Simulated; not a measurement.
# Rb: LAPW beside PAW, part 2 of 2

Does the method matter for Rb? The same cell, functional and mesh are run with LAPW, all electrons, frozen-core PAW and datasets made for this crystal.

DFT PBE; a database cell (COD). «Crystal datasets» are all-electron PAW datasets made for this crystal. Earlier steps stand in the parts before.

## Step 4: Datasets made for this crystal

input.yaml

```yaml
crystal:
  lattice:
    - [5.74, 0.0, 0.0]
    - [0.0, 4.64, 0.0]
    - [0.0, 0.0, 12.38]
  atoms:
    - { symbol: Rb, position: [0.047, 0.25, 0.893] }
    - { symbol: Rb, position: [0.453, 0.75, 0.393] }
    - { symbol: Rb, position: [0.547, 0.25, 0.607] }
    - { symbol: Rb, position: [0.953, 0.75, 0.107] }
kpoints:
  mp_grid: { grid: [6, 7, 3] }
  band_path:
    path:
      - [0.0, 0.0, 0.0]
      - [0.5, 0.0, 0.0]
      - [0.5, 0.5, 0.0]
      - [0.0, 0.5, 0.0]
      - [0.0, 0.0, 0.0]
      - [0.0, 0.0, 0.5]
      - [0.5, 0.0, 0.5]
      - [0.5, 0.5, 0.5]
      - [0.0, 0.5, 0.5]
    npoints: 8
scf:
  occupations: { method: fermi_dirac, width: 0.08 }
hamiltonian:
  xc: pbe
  pseudopotentials: { kind: all_electron, datasets: crystal }
output:
  forces: true
  stress: true
  eigenvalues: true
  efg: { contact_densities: true }
```

What it wrote:

```text
hamiltonian.pseudopotentials.datasets: crystal makes datasets for this crystal and solves the spheres of its atoms anew in each pass: cutoff 180.0 eV, the density's 720.0 eV; for an error of 0.50 meV an atom under PBE, 2.0 meV for the cell; an energy difference from a run of another recipe may be off by several times the error for the cell, under r2SCAN by more, where some 0.1 meV an atom stays at smaller errors; Rb in spheres of 1.376 Å, 9 of its electrons in bands
band count auto-derived: 25 (N_el = 36.0; filled up to band 18; 22 by the electrons, moments and atoms)
Rb: output.efg is read without spin–orbit coupling, which moves field gradients at and beside such atoms by some per cent and up to a factor of two; PAW files take it under magnetization.noncollinear and magnetization.spin_orbit
Engine: dft
Pseudopotentials: kind: all_electron
Pseudopotential: Rb, paw, valence charge 9, recommended cutoff 180 eV (normal), Koelling and Harmon's equation, gaussian nucleus
Functional definition: PBE
  parameter kappa = 0.804
  parameter beta = 0.06672455060314922
  exchange = pbe_x(kappa = kappa, mu = beta*pi^2/3)
  correlation = pbe_c(beta = beta)
Crystal: 4 atoms, lattice volume = 329.724 Å³
Basis set: ecut = 180 eV, 1793 PW (Γ), exchange–correlation on 54×48×120 points (8 copies of the dense FFT grid, shifted against one another)
Bands: 25, of which v1, the nominal top of the filled ones, is band 18 counted from 1 (17 counted from 0)
Symmetry: 8 space group operations
Space group: Pnma (ITA 62), of the structure as read, at distance tolerance 6.9e-5 Å
k-points: 32 of 126
Non-local potential: Rb, projectors of the file, l = 0: 2, l = 1: 2, l = 2: 2
PAW form: soft (Blöchl's): semilocal exchange-correlation on the pseudo side does not see the compensation charge
PAW one-centre angular grid: Rb, 110 points (default); XC on its mesh's 1897 points in the sphere
Initial density: superposition of atomic densities (neutral atoms: chi_scale 0, normalization atom)
Initial wavefunctions: pseudopotential atomic-orbital guess
Functional: x = pbe(κ = 0.804, μ = 0.2195149727645171), c = pbe(β = 0.06672455060314922)
iter 1 solved again at ethr=5.99e-4 eV; its pass at ethr=1.00e-1 eV (dr2=2.16e-1 eV) is discarded
SCF iter   1: F=—  HF=-324489.166922 eV  |F-HF|=—  |Δ(HF+E_count)|=         —  Δρ=4.77e-3  dr2=2.20e-1  ethr=5.99e-4  ⟨swp⟩=9.8  Hψ=5690  notcnv=0
preconditioner: auto → Kerker (q_TF=auto, 1.886 Å⁻¹)  [metal: Δε(μ)=0.083 eV  Ē_g=2.071 eV  σ=0.080 eV  W_gap=0.24  n_scr=42 (ndim 8)  ℏωp=4.1 eV  f_vac=0.000  D(μ)=3.37/eV (n_scr^D=12)]
SCF iter   2: F=—  HF=-324489.121189 eV  |F-HF|=—  |Δ(HF+E_count)|=   4.57e-2  Δρ=2.84e-3  dr2=1.09e-1  ethr=5.99e-4  ⟨swp⟩=2.0  Hψ=1474  notcnv=0
SCF iter   3: F=—  HF=-324489.094348 eV  |F-HF|=—  |Δ(HF+E_count)|=   2.68e-2  Δρ=1.40e-3  dr2=1.92e-2  ethr=3.03e-4  ⟨swp⟩=3.1  Hψ=1971  notcnv=0
iter 4 solved again at ethr=4.10e-6 eV; its pass at ethr=5.33e-5 eV (dr2=1.48e-3 eV) is discarded
SCF iter   4: F=—  HF=-324489.096051 eV  |F-HF|=—  |Δ(HF+E_count)|=   1.70e-3  Δρ=4.33e-4  dr2=1.42e-3  ethr=4.10e-6  ⟨swp⟩=3.5  Hψ=3405  notcnv=0
SCF iter   5: F=—  HF=-324489.096114 eV  |F-HF|=—  |Δ(HF+E_count)|=   6.34e-5  Δρ=1.77e-4  dr2=2.26e-4  ethr=3.96e-6  ⟨swp⟩=2.4  Hψ=1466  notcnv=0  defer=1
SCF iter   6: F=—  HF=-324489.096179 eV  |F-HF|=—  |Δ(HF+E_count)|=   6.45e-5  Δρ=5.55e-5  dr2=2.39e-5  ethr=6.28e-7  ⟨swp⟩=3.9  Hψ=1654  notcnv=0
SCF iter   7: F=—  HF=-324489.096191 eV  |F-HF|=—  |Δ(HF+E_count)|=   1.20e-5  Δρ=1.95e-5  dr2=3.08e-6  ethr=6.64e-8  ⟨swp⟩=3.5  Hψ=1683  notcnv=0
SCF iter   8: F=—  HF=-324489.096193 eV  |F-HF|=—  |Δ(HF+E_count)|=   2.54e-6  Δρ=6.93e-6  dr2=3.56e-7  ethr=8.54e-9  ⟨swp⟩=3.9  Hψ=1719  notcnv=0
SCF iter   9: F=-324489.096193 eV  HF=-324489.096193 eV  |F-HF|=2.33e-9  |Δ(HF+E_count)|=   5.59e-8  Δρ=2.31e-6  dr2=6.95e-8  ethr=9.89e-10  ⟨swp⟩=3.7  Hψ=1605  notcnv=0
SCF 1 converged in 9 iterations: F = -324489.096195 eV  dr2 = 6.95e-8
  Residual-converged pass: ⟨swp⟩=4.9  Hψ=2043  notcnv=0  max |occ|·‖R‖ = 6.5e-6 eV (tolerance 6.7e-6 eV)  dr2=6.99e-8  dr2_onsite=1.81e-9  max |Δocc| = 2.3e-8
NSCF: frozen V_eff on 65 k-points
SCF converged after 9 iterations
Free energy (F): -324489.096195 eV
Harris-Foulkes:  -324489.096195 eV  (|F-HF|=2.33e-9)
Internal energy: -324489.024408 eV  (E = F + TS)
E sigma→0 (E₀):  -324489.060301 eV
Entropy (-TS):   -0.071787 eV (-17.947 meV/atom)
Past the cutoff: the bands carry plane waves up to 1.75 times it, of which those up to 1.5 times it add -0.000404 eV an atom, each by itself; the spheres take 0.000509 eV an atom off the energy for waves past 1.75 times it
By the cutoff:   a pressure is off by up to 0.005 GPa (1.2 times the spheres' own share and the shells' term, over an atom's volume, and 0.004 GPa: a bound that held against runs at twice the plane waves)
Past the cutoffs: a stress includes 0.0006 GPa for waves and charges beyond them, in addition to the slope of what the spheres take
In the spheres:  the bands' charges fall short by 1.5e-6 e at most (sound up to 1e-3)
Fermi energy:    3.119521 eV
--- Per-component energies (eV) ---
  The terms above E_closure are by the made datasets' own strengths, without shells solved beside the bands.
--- Forces (eV/Å), atoms counted from 1 ---
  atom   1  Rb     0.20162271     0.00000000    -0.73675861
  atom   2  Rb    -0.20162271     0.00000000    -0.73675861
  atom   3  Rb     0.20162271    -0.00000000     0.73675861
  atom   4  Rb    -0.20162271    -0.00000000     0.73675861
  max |Σ_I F_I| component: 2.78e-17 eV/Å
--- Stress (GPa, compression-positive) ---
       -0.566527      -0.000000       0.000000
       -0.000000       1.855093       0.000000
        0.000000       0.000000       2.074346
  P = ⅓ Tr σ = 1.1210 GPa (11.210 kbar)
--- PAW observables at the nuclei: V_zz in 10²¹ V/m², potentials from the cell's mean, atoms counted from 1 ---
  atom   1  Rb V_zz =    -2.089442   η = 0.4832   by run symmetry: allowed
            electrostatic potential = -5298.739353 V   contact ρ = 362058.852604 e/Å³
  atom   2  Rb V_zz =    -2.089442   η = 0.4832   by run symmetry: allowed
            electrostatic potential = -5298.739353 V   contact ρ = 362058.852604 e/Å³
  atom   3  Rb V_zz =    -2.089442   η = 0.4832   by run symmetry: allowed
            electrostatic potential = -5298.739353 V   contact ρ = 362058.852604 e/Å³
  atom   4  Rb V_zz =    -2.089442   η = 0.4832   by run symmetry: allowed
            electrostatic potential = -5298.739353 V   contact ρ = 362058.852604 e/Å³
--- Band table (eV; the first three rows and the last of 32) ---
  k-point 0: bands = ["-26.2844", "-26.2795", "-26.1870", "-26.1820", "-10.6798", "-10.6193", "-10.4839", "-10.4736", "-10.3493", "-10.3139", "-10.2146", "-10.1765", "-10.1661", "-10.1325", "-10.1210", "-10.0962", "0.9955", "2.1203", "2.2560", "3.8590", "4.4378", "4.5394", "4.9645"]
  k-point 1: bands = ["-26.2832", "-26.2808", "-26.1857", "-26.1832", "-10.6662", "-10.6362", "-10.4813", "-10.4762", "-10.3414", "-10.3238", "-10.2051", "-10.1855", "-10.1458", "-10.1296", "-10.1238", "-10.1117", "1.1391", "1.5527", "2.9271", "3.5693", "4.5399", "4.6811", "4.7454"]
  k-point 2: bands = ["-26.2788", "-26.2739", "-26.1910", "-26.1860", "-10.6819", "-10.6254", "-10.5336", "-10.5159", "-10.3404", "-10.3048", "-10.2191", "-10.1814", "-10.1431", "-10.1429", "-10.1263", "-10.0804", "1.1862", "2.2988", "2.3976", "4.0676", "4.5562", "4.6141", "5.0410"]
  k-point 31: bands = ["-26.2399", "-26.2399", "-26.2182", "-26.2182", "-10.6830", "-10.6830", "-10.6687", "-10.6687", "-10.2816", "-10.2816", "-10.2504", "-10.2504", "-10.1214", "-10.1214", "-10.0960", "-10.0960", "3.5539", "3.5539", "3.7911", "3.7911", "4.2622", "4.2622", "4.6421"]
```

Run time: 20 s. Hardware: 1 thread, shared host.

In short: pressure 1.12 GPa; no gap; largest force 0.764 eV/Å; Vzz Rb1 -2.09 (η = 0.48) (10²¹ V/m²).

| atom | contact density (e/Å³) |
| --- | --- |
| Rb1 | 362058.9 |

## Step 5: Side by side

| method | pressure (GPa) | largest force (eV/Å) | Vzz Rb1 (10²¹ V/m²) | SCF cycles, all passes |
| --- | --- | --- | --- | --- |
| LAPW | 1.12 | 0.764 | – | 8 |
| PAW | 1.12 | 0.764 | -2.14 | 7 |
| crystal datasets | 1.12 | 0.764 | -2.09 | 9 |

## Step 6: Results

What follows sums up all 2 parts.

```
           quantity                                               value
           pressure      LAPW 1.12, PAW 1.12, crystal datasets 1.12 GPa
         gap (LAPW)                                                none
      largest force  LAPW 0.764, PAW 0.764, crystal datasets 0.764 eV/Å
Bader charges (PAW)                                         Rb1 +0.00 e
```

At this geometry the cell is under compression of 1.1 GPa, so it would expand if let go. There is no gap at this level; the crystal is a metal here. Within 0.3 eV of the Fermi level the largest projected share is Rb 5s (98 %). The projection holds only the free atom's occupied shells (Rb 5s in this range). The field gradient at Rb1, the largest by crystal datasets, is -2.14 by PAW and -2.09 by crystal datasets (10²¹ V/m²), within 5 %. Spin–orbit coupling is left out, which moves gradients at and beside heavy atoms by some per cent and at worst by a factor of two. In pressure, PAW differs from LAPW by less than 0.01 GPa. The forces differ by at most 1 meV/Å in a component, on a largest force of 0.764 eV/Å.
